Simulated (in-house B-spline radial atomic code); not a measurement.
**Ac¹⁹⁺: excited configurations**

Wanted: excitation energies of Ac¹⁹⁺ as differences of total energies (ΔSCF).

Program: in-house B-spline radial atomic code version 1. Level of theory: Dirac-Hartree-Fock, average of configuration, Fermi nucleus, basis-set limit. These are calculated values, not measurements, unless marked.

## (1) What is computed

| Quantity | Value |
| --- | --- |
| element | actinium (Z = 89) |
| charge | +19 |
| electrons | 70 |
| configuration | [Xe] 4f14 5d2 |
| Hamiltonian | Dirac-Coulomb |
| nucleus | Fermi, rms radius 5.670 fm |

The outer shells:

[Xe] 4f14 5d2
```
[Xe] core
4f [↑↓][↑↓][↑↓][↑↓][↑↓][↑↓][↑↓]
5d [↑ ][↑ ][  ][  ][  ]
```

The boxes draw the filling by Hund's rule, which heavy ions in jj coupling don't follow; these runs average over all states of the configuration.

Input settings:

```ini
Z = 89
electrons = 70.0
configuration = [Xe] 4f14 5d2
hamiltonian = dirac
method = hf
spin_polarised = False
nucleus = fermi
rms_radius = 5.669742287528599
mass_number = 227
atomic_mass = 227.027750594
speed_of_light = 137.035999084
```

This reference run was done before. Its total energy is -25638.425356 hartree, and its levels are (the highest eight at most):

| orbital | occupation | energy (eV) | <r> (bohr) |
| --- | --- | --- | --- |
| 4d5/2 | 6 | -1054.34 | 0.3784 |
| 4f5/2 | 6 | -726.52 | 0.3691 |
| 4f7/2 | 8 | -717.27 | 0.3743 |
| 5s1/2 | 2 | -653.67 | 0.6900 |
| 5p1/2 | 2 | -587.40 | 0.7123 |
| 5p3/2 | 4 | -536.79 | 0.7714 |
| 5d3/2 | 0.8 | -443.91 | 0.8293 |
| 5d5/2 | 1.2 | -435.54 | 0.8473 |

## (2) [Xe] 4f14 5d1 9p1

The settings differ from step 1 so:

```diff
@@ -2,3 +2,3 @@
 electrons = 70.0
-configuration = [Xe] 4f14 5d2
+configuration = [Xe] 4f14 5d1 9p1
 hamiltonian = dirac
```

From the run's result record (rounded, not every field):

```text
status: converged
iterations: 9
energy [hartree]: {"total": -25626.0766878, "kinetic": 30835.246941, "nuclear": -64558.6363941, "coulomb": 8520.25810525, "exact_exchange": -422.94533988}
breit [hartree]: {"gaunt": 37.15601, "retardation": -3.923105, "frequency_dependence": -0.8524457}
qed [hartree]: {"self_energy": 29.40138, "uehling": -6.978488, "wichmann_kroll": 0.3572049}
recoil [hartree]: 0.03590809
total_with_corrections [hartree]: -25570.8802293
orbitals [hartree, bohr; first row names the columns]:
  - ["name", "occ", "eps", "<r>"]
  - ["1s1/2", 2.0, -3967.1249, 0.014332]
  - ["2s1/2", 2.0, -751.24184, 0.059423]
  - ["2p1/2", 2.0, -723.15059, 0.048388]
  - ["2p3/2", 4.0, -603.54768, 0.058165]
  - ["3s1/2", 2.0, -201.9027, 0.15435]
  - ["3p1/2", 2.0, -189.21502, 0.14542]
  - ["3p3/2", 4.0, -161.5673, 0.16297]
  - ["3d3/2", 4.0, -141.39087, 0.14106]
  - ["3d5/2", 6.0, -135.72982, 0.1463]
  - ["4s1/2", 2.0, -63.115207, 0.33637]
  - ["4p1/2", 2.0, -57.404686, 0.33553]
  - ["4p3/2", 4.0, -50.188307, 0.36906]
  - ["4d3/2", 4.0, -40.971726, 0.36768]
  - ["4d5/2", 6.0, -39.615896, 0.37804]
  - ["5s1/2", 2.0, -24.766713, 0.68658]
  - ["5p1/2", 2.0, -22.305245, 0.708]
  - ["5p3/2", 4.0, -20.415049, 0.76613]
  - ["4f5/2", 6.0, -27.575585, 0.36836]
  - ["4f7/2", 8.0, -27.234578, 0.37347]
  - ["5d3/2", 0.4, -17.011303, 0.82108]
  - ["5d5/2", 0.6, -16.696358, 0.83846]
  - ["9p1/2", 0.33333, -3.844923, 3.8728]
  - ["9p3/2", 0.66667, -3.7170906, 4.0073]
sum_r [bohr^k]: {"-1": 725.4885, "1": 25.57513, "2": 28.52355}
energy_minus_base [hartree]: 12.348668
energy_minus_base_with_corrections [hartree]: 12.3448876
```

Run time: 2.2 s. Hardware: 1 thread, shared host.

energy_minus_base is the energy less that of the reference run.

## (3) [Xe] 4f14 5d1 7g1

The settings differ from step 2 so:

```diff
@@ -2,3 +2,3 @@
 electrons = 70.0
-configuration = [Xe] 4f14 5d1 9p1
+configuration = [Xe] 4f14 5d1 7g1
 hamiltonian = dirac
```

Result record:

```text
status: converged
iterations: 9
energy [hartree]: {"total": -25626.6685451, "kinetic": 30835.6097464, "nuclear": -64568.1275212, "coulomb": 8528.81025065, "exact_exchange": -422.961020999}
breit [hartree]: {"gaunt": 37.15318, "retardation": -3.922695, "frequency_dependence": -0.8523343}
qed [hartree]: {"self_energy": 29.40104, "uehling": -6.978457, "wichmann_kroll": 0.3572029}
recoil [hartree]: 0.03590811
total_with_corrections [hartree]: -25571.4747003
orbitals [hartree, bohr; first row names the columns]:
  - ["name", "occ", "eps", "<r>"]
  - ["1s1/2", 2.0, -3967.0163, 0.014332]
  - ["2s1/2", 2.0, -751.12695, 0.059422]
  - ["2p1/2", 2.0, -723.03675, 0.048388]
  - ["2p3/2", 4.0, -603.43272, 0.058165]
  - ["3s1/2", 2.0, -201.78052, 0.15434]
  - ["3p1/2", 2.0, -189.09323, 0.14542]
  - ["3p3/2", 4.0, -161.44446, 0.16296]
  - ["3d3/2", 4.0, -141.26973, 0.14106]
  - ["3d5/2", 6.0, -135.60834, 0.1463]
  - ["4s1/2", 2.0, -62.985168, 0.33637]
  - ["4p1/2", 2.0, -57.274759, 0.33553]
  - ["4p3/2", 4.0, -50.057998, 0.36907]
  - ["4d3/2", 4.0, -40.842567, 0.36768]
  - ["4d5/2", 6.0, -39.486663, 0.37805]
  - ["5s1/2", 2.0, -24.643141, 0.68689]
  - ["5p1/2", 2.0, -22.18306, 0.70839]
  - ["5p3/2", 4.0, -20.295648, 0.76662]
  - ["4f5/2", 6.0, -27.447637, 0.36839]
  - ["4f7/2", 8.0, -27.106594, 0.3735]
  - ["5d3/2", 0.4, -16.895285, 0.82176]
  - ["5d5/2", 0.6, -16.581102, 0.8392]
  - ["7g7/2", 0.44444, -4.3525115, 2.9074]
  - ["7g9/2", 0.55556, -4.3512835, 2.909]
sum_r [bohr^k]: {"-1": 725.5952, "1": 24.52536, "2": 20.73355}
energy_minus_base [hartree]: 11.7568107
energy_minus_base_with_corrections [hartree]: 11.7504166
```

Wall time 2.5 s (1 thread, shared host).

## (4) Run with [Xe] 4f13 5d2 9s1

The settings differ from step 3 so:

```diff
@@ -2,3 +2,3 @@
 electrons = 70.0
-configuration = [Xe] 4f14 5d1 7g1
+configuration = [Xe] 4f13 5d2 9s1
 hamiltonian = dirac
```

Result record:

```text
status: converged
iterations: 9
energy [hartree]: {"total": -25616.2040003, "kinetic": 30827.7195331, "nuclear": -64493.0664346, "coulomb": 8468.95070154, "exact_exchange": -419.807800394}
breit [hartree]: {"gaunt": 37.16824, "retardation": -3.925771, "frequency_dependence": -0.8528648}
qed [hartree]: {"self_energy": 29.40732, "uehling": -6.979547, "wichmann_kroll": 0.3572577}
recoil [hartree]: 0.0359267
total_with_corrections [hartree]: -25560.9934371
orbitals [hartree, bohr; first row names the columns]:
  - ["name", "occ", "eps", "<r>"]
  - ["1s1/2", 2.0, -3967.8849, 0.014332]
  - ["2s1/2", 2.0, -752.07469, 0.059426]
  - ["2p1/2", 2.0, -723.96495, 0.048392]
  - ["2p3/2", 4.0, -604.37919, 0.05817]
  - ["3s1/2", 2.0, -202.83011, 0.15434]
  - ["3p1/2", 2.0, -190.13412, 0.14542]
  - ["3p3/2", 4.0, -162.48637, 0.16295]
  - ["3d3/2", 4.0, -142.2996, 0.14104]
  - ["3d5/2", 6.0, -136.64121, 0.14627]
  - ["4s1/2", 2.0, -63.849506, 0.33549]
  - ["4p1/2", 2.0, -58.130413, 0.33452]
  - ["4p3/2", 4.0, -50.857422, 0.3677]
  - ["4d3/2", 4.0, -41.626803, 0.3658]
  - ["4d5/2", 6.0, -40.256062, 0.37601]
  - ["5s1/2", 2.0, -25.079265, 0.68168]
  - ["5p1/2", 2.0, -22.610225, 0.70246]
  - ["5p3/2", 4.0, -20.679705, 0.75984]
  - ["4f5/2", 5.5714, -28.288854, 0.36469]
  - ["4f7/2", 7.4286, -27.942017, 0.36963]
  - ["5d3/2", 0.8, -17.208064, 0.8126]
  - ["5d5/2", 1.2, -16.883211, 0.8299]
  - ["9s1/2", 1.0, -4.0398143, 3.7309]
sum_r [bohr^k]: {"-1": 724.7518, "1": 25.66232, "2": 26.95161}
energy_minus_base [hartree]: 22.2213555
energy_minus_base_with_corrections [hartree]: 22.2316798
```

Run time: 2.2 s. Hardware: 1 thread, shared host.

## (5) Run with [Xe] 4f13 5d2 8d1

The settings differ from step 4 so:

```diff
@@ -2,3 +2,3 @@
 electrons = 70.0
-configuration = [Xe] 4f13 5d2 9s1
+configuration = [Xe] 4f13 5d2 8d1
 hamiltonian = dirac
```

Result record:

```text
status: converged
iterations: 9
energy [hartree]: {"total": -25616.6792945, "kinetic": 30827.763802, "nuclear": -64497.506744, "coulomb": 8472.87925213, "exact_exchange": -419.815604599}
breit [hartree]: {"gaunt": 37.16781, "retardation": -3.925803, "frequency_dependence": -0.8528954}
qed [hartree]: {"self_energy": 29.40531, "uehling": -6.979065, "wichmann_kroll": 0.3572342}
recoil [hartree]: 0.03592626
total_with_corrections [hartree]: -25561.4707834
orbitals [hartree, bohr; first row names the columns]:
  - ["name", "occ", "eps", "<r>"]
  - ["1s1/2", 2.0, -3967.8266, 0.014332]
  - ["2s1/2", 2.0, -752.01246, 0.059426]
  - ["2p1/2", 2.0, -723.90381, 0.048392]
  - ["2p3/2", 4.0, -604.31784, 0.05817]
  - ["3s1/2", 2.0, -202.76983, 0.15434]
  - ["3p1/2", 2.0, -190.07457, 0.14542]
  - ["3p3/2", 4.0, -162.42724, 0.16295]
  - ["3d3/2", 4.0, -142.24024, 0.14104]
  - ["3d5/2", 6.0, -136.58198, 0.14627]
  - ["4s1/2", 2.0, -63.791784, 0.33551]
  - ["4p1/2", 2.0, -58.073984, 0.33453]
  - ["4p3/2", 4.0, -50.801317, 0.36771]
  - ["4d3/2", 4.0, -41.571358, 0.36581]
  - ["4d5/2", 6.0, -40.200737, 0.37602]
  - ["5s1/2", 2.0, -25.025966, 0.68181]
  - ["5p1/2", 2.0, -22.558838, 0.70253]
  - ["5p3/2", 4.0, -20.62882, 0.75994]
  - ["4f5/2", 5.5714, -28.233064, 0.36472]
  - ["4f7/2", 7.4286, -27.886287, 0.36966]
  - ["5d3/2", 0.8, -17.15852, 0.81246]
  - ["5d5/2", 1.2, -16.833847, 0.82975]
  - ["8d3/2", 0.4, -4.5401544, 3.1843]
  - ["8d5/2", 0.6, -4.4987245, 3.2147]
sum_r [bohr^k]: {"-1": 724.8017, "1": 25.13515, "2": 22.93405}
energy_minus_base [hartree]: 21.7460613
energy_minus_base_with_corrections [hartree]: 21.7543335
```

Run time: 2.4 s. Hardware: 1 thread, shared host.

## (6) Configuration [Xe] 4f13 5d2 8p1

The settings differ from step 5 so:

```diff
@@ -2,3 +2,3 @@
 electrons = 70.0
-configuration = [Xe] 4f13 5d2 8d1
+configuration = [Xe] 4f13 5d2 8p1
 hamiltonian = dirac
```

Result record:

```text
status: converged
iterations: 9
energy [hartree]: {"total": -25617.2467278, "kinetic": 30828.5892783, "nuclear": -64500.8811325, "coulomb": 8474.87126145, "exact_exchange": -419.826135061}
breit [hartree]: {"gaunt": 37.16992, "retardation": -3.926109, "frequency_dependence": -0.8530504}
qed [hartree]: {"self_energy": 29.40573, "uehling": -6.979106, "wichmann_kroll": 0.3572369}
recoil [hartree]: 0.03592719
total_with_corrections [hartree]: -25562.0361747
orbitals [hartree, bohr; first row names the columns]:
  - ["name", "occ", "eps", "<r>"]
  - ["1s1/2", 2.0, -3967.7915, 0.014332]
  - ["2s1/2", 2.0, -751.98348, 0.059426]
  - ["2p1/2", 2.0, -723.87421, 0.048392]
  - ["2p3/2", 4.0, -604.28895, 0.05817]
  - ["3s1/2", 2.0, -202.74165, 0.15434]
  - ["3p1/2", 2.0, -190.0467, 0.14542]
  - ["3p3/2", 4.0, -162.39924, 0.16295]
  - ["3d3/2", 4.0, -142.21174, 0.14104]
  - ["3d5/2", 6.0, -136.55345, 0.14627]
  - ["4s1/2", 2.0, -63.763549, 0.3355]
  - ["4p1/2", 2.0, -58.045878, 0.33452]
  - ["4p3/2", 4.0, -50.773271, 0.36771]
  - ["4d3/2", 4.0, -41.542159, 0.36582]
  - ["4d5/2", 6.0, -40.171537, 0.37603]
  - ["5s1/2", 2.0, -24.998381, 0.68181]
  - ["5p1/2", 2.0, -22.53126, 0.70253]
  - ["5p3/2", 4.0, -20.601549, 0.75994]
  - ["4f5/2", 5.5714, -28.204136, 0.36472]
  - ["4f7/2", 7.4286, -27.857346, 0.36967]
  - ["5d3/2", 0.8, -17.130111, 0.81286]
  - ["5d5/2", 1.2, -16.805502, 0.83017]
  - ["8p1/2", 0.33333, -5.2171265, 2.8511]
  - ["8p3/2", 0.66667, -5.0153944, 2.967]
sum_r [bohr^k]: {"-1": 724.8396, "1": 24.86184, "2": 21.02918}
energy_minus_base [hartree]: 21.178628
energy_minus_base_with_corrections [hartree]: 21.1889422
```

It took 2.3 s on 1 thread, shared host.

## (7) All configurations in order

| net move | configuration | energy above the reference (eV) | with Breit, QED, recoil (eV) | largest <r> (bohr) |
| --- | --- | --- | --- | --- |
| 5d → 7g | [Xe] 4f14 5d1 7g1 | 319.92 | 319.75 | 2.91 |
| 5d → 9p | [Xe] 4f14 5d1 9p1 | 336.02 | 335.92 | 4.01 |
| 4f → 8p | [Xe] 4f13 5d2 8p1 | 576.30 | 576.58 | 2.97 |
| 4f → 8d | [Xe] 4f13 5d2 8d1 | 591.74 | 591.97 | 3.21 |
| 4f → 9s | [Xe] 4f13 5d2 9s1 | 604.67 | 604.95 | 3.73 |

Quantum defects of the promoted electron, δ = n − ζ/√(−2ε) with ζ = 20 and ε its orbital energy in hartree:

| promotion | δ |
| --- | --- |
| 5d → 7g | 0.221 |
| 5d → 9p | 1.706 |
| 4f → 8p | 1.727 |
| 4f → 8d | 1.345 |
| 4f → 9s | 1.964 |

The lowest of them is 5d → 7g at 319.92 eV and the highest 4f → 9s at 604.67 eV. 3 of them lie more than 2 % above the ionisation threshold that Koopmans' theorem gives (435.54 eV), where such states can decay by emitting an electron. Two partly filled shells share a symmetry and can mix in the average, which may lower the energy, for: 4f → 8d. These are averages over configurations, without correlation, not spectroscopic levels.
